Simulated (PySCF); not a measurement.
**GeH2 (SMILES [GeH2]): PBE0/STO-6G**

What is the vertical singlet–triplet gap of GeH2 at PBE0/STO-6G? The job is set up through a Python script.

Program for the calculation: PySCF 2.14.0.

14 further runs of the same task are left out: 1 that didn't finish, 13 set aside as unsound or not needed.

## Step 1: Starting point

GeH2 has 3 atoms, charge 0, and is taken as a singlet. SMILES: `[GeH2]`. The coordinates come from a PBE0-D4/def2-TZVP relaxation.

Bond lengths: Ge1–H2 1.595 Å, Ge1–H3 1.594 Å. Angles: H2–Ge1–H3 90.6°.

## Step 2: A single-point energy at PBE0/STO-6G

input.py

```python
from pyscf import gto, dft

system = gto.M(
    atom='Ge -0.570100 0.405100 -0.263700; H 0.783000 0.743600 0.509000; H -0.212900 -1.148700 -0.245300',
    basis='sto-6g',
    verbose=3,
    charge=0,
    max_memory=1860,
)

mf = dft.RKS(system, xc='pbe0')
mf.grids.level = 5
mf.conv_tol = 1e-10
mf.kernel()
if not mf.converged:
    mf = mf.newton().run(mf.mo_coeff, mf.mo_occ)

energy = mf.e_tot
print('E = %.10f Eh' % energy)
```

On the command line:

```sh
$ OMP_NUM_THREADS=1 python input.py
```

The program printed:

```text
converged SCF energy = -2066.48843491236
E = -2066.4884349124 Eh
```

It took 2.2 s on 1 thread of Arm Neoverse V1, shared host; peak memory 0.18 GiB.

## Step 3: The triplet at the same level

job.py

```python
from pyscf import gto, dft

mol = gto.Mole()
mol.atom = 'Ge -0.570100 0.405100 -0.263700; H 0.783000 0.743600 0.509000; H -0.212900 -1.148700 -0.245300'
mol.verbose = 4
mol.basis = 'sto-6g'
mol.charge = 0
mol.max_memory = 1860
mol.spin = 2
mol.build()

mf = dft.UKS(mol, xc='pbe0')
mf.grids.level = 5
mf.conv_tol = 1e-10
mf.kernel()
if not mf.converged:
    mf = mf.newton().run(mf.mo_coeff, mf.mo_occ)

energy = mf.e_tot
print('Final energy', energy)
```

On the command line:

```sh
$ OMP_NUM_THREADS=1 python job.py
```

The program printed:

```text
PySCF version 2.14.0

[INPUT] num. atoms = 3
[INPUT] num. electrons = 34
[INPUT] charge = 0
[INPUT] spin (= nelec alpha-beta = 2S) = 2
[INPUT] symmetry False subgroup None
[INPUT] Mole.unit = angstrom
[INPUT] Symbol           X                Y                Z      unit          X                Y                Z       unit  Magmom
[INPUT]  1 Ge    -0.570100000000   0.405100000000  -0.263700000000 AA   -1.077332863615   0.765528053061  -0.498320779048 Bohr   0.0
[INPUT]  2 H      0.783000000000   0.743600000000   0.509000000000 AA    1.479655555534   1.405200346227   0.961870597404 Bohr   0.0
[INPUT]  3 H     -0.212900000000  -1.148700000000  -0.245300000000 AA   -0.402322691920  -2.170728399288  -0.463549818356 Bohr   0.0

nuclear repulsion = 21.4737020382246
number of shells = 10
number of NR pGTOs = 120
number of NR cGTOs = 20
basis = sto-6g
ecp = {}

******** <class 'pyscf.dft.uks.UKS'> ********
method = UKS
initial guess = minao
damping factor = 0
level_shift factor = 0
DIIS = <class 'pyscf.scf.diis.CDIIS'>
diis_start_cycle = 1
diis_space = 8
diis_damp = 0
SCF conv_tol = 1e-10
SCF conv_tol_grad = None
SCF max_cycles = 50
direct_scf = True
direct_scf_tol = 1e-13
number electrons alpha = 18  beta = 16
XC library pyscf.dft.libxc version 7.0.0
    S. Lehtola, C. Steigemann, M. J.T. Oliveira, and M. A.L. Marques.,  SoftwareX 7, 1–5 (2018)
XC functionals = pbe0
radial grids:
    Treutler-Ahlrichs [JCP 102, 346 (1995); DOI:10.1063/1.469408] (M4) radial grids

becke partition: Becke, JCP 88, 2547 (1988); DOI:10.1063/1.454033
pruning grids: <function nwchem_prune>
grids dens level: 5
symmetrized grids: False
atomic radii adjust function: <function treutler_atomic_radii_adjust>
small_rho_cutoff = 0
Set gradient conv threshold to 1e-05
tot grids = 91816
init E= -2064.42199223099
[... the frontier-level lines of each cycle are left out ...]


cycle= 1 E= -2066.38691865556  delta_E= -1.96  |g|= 0.248  |ddm|= 1.52
cycle= 2 E= -2066.17723665804  delta_E= 0.21  |g|= 0.528  |ddm|= 1.57
cycle= 3 E= -2066.4462781712  delta_E= -0.269  |g|= 0.06  |ddm|= 1.33
cycle= 4 E= -2066.45134321703  delta_E= -0.00507  |g|= 0.0165  |ddm|= 0.192
cycle= 5 E= -2066.45188188482  delta_E= -0.000539  |g|= 0.00534  |ddm|= 0.062
cycle= 6 E= -2066.45192913728  delta_E= -4.73e-05  |g|= 0.00326  |ddm|= 0.0227
cycle= 7 E= -2066.45194517528  delta_E= -1.6e-05  |g|= 0.000467  |ddm|= 0.0123
cycle= 8 E= -2066.45194831995  delta_E= -3.14e-06  |g|= 0.000319  |ddm|= 0.00678
cycle= 9 E= -2066.45195031104  delta_E= -1.99e-06  |g|= 0.000111  |ddm|= 0.00875
cycle= 10 E= -2066.45195044863  delta_E= -1.38e-07  |g|= 3.88e-05  |ddm|= 0.00269
cycle= 11 E= -2066.45195045054  delta_E= -1.91e-09  |g|= 2.76e-06  |ddm|= 0.000178
cycle= 12 E= -2066.45195045058  delta_E= -4.23e-11  |g|= 6.22e-07  |ddm|= 3.3e-05
Extra cycle  E= -2066.45195045058  delta_E=    0  |g|= 2.73e-07  |ddm|= 2.57e-06
converged SCF energy = -2066.45195045058  <S^2> = 2.0019333  2S+1 = 3.0012886
Final energy -2066.4519504505834
```

Run time: 3.9 s. Hardware: 1 thread of Arm Neoverse V1, shared host; peak memory 0.19 GiB.

## Step 4: What came out

Level: PBE0/STO-6G.

```
                                        quantity           value
                           singlet: total energy  -2066.48843 Eh
                          singlet: dipole moment          0.47 D
                            singlet: HOMO energy        -3.68 eV
                            singlet: LUMO energy         0.17 eV
                          singlet: HOMO–LUMO gap         3.85 eV
                           triplet: total energy  -2066.45195 Eh
                          triplet: dipole moment          0.65 D
     triplet: HOMO energy (highest over α and β)        -2.99 eV
      triplet: LUMO energy (lowest over α and β)        -1.19 eV
                                   triplet: ⟨S²⟩           2.002
vertical energy of the triplet above the singlet        0.993 eV
```

**Reading.** At this shape the triplet lies 0.99 eV (22.9 kcal/mol) above the singlet. In a minimal basis such a difference can be off by several eV, whatever the method. Mulliken charges (triplet) run from -0.08 on H2 to +0.15 on Ge1.
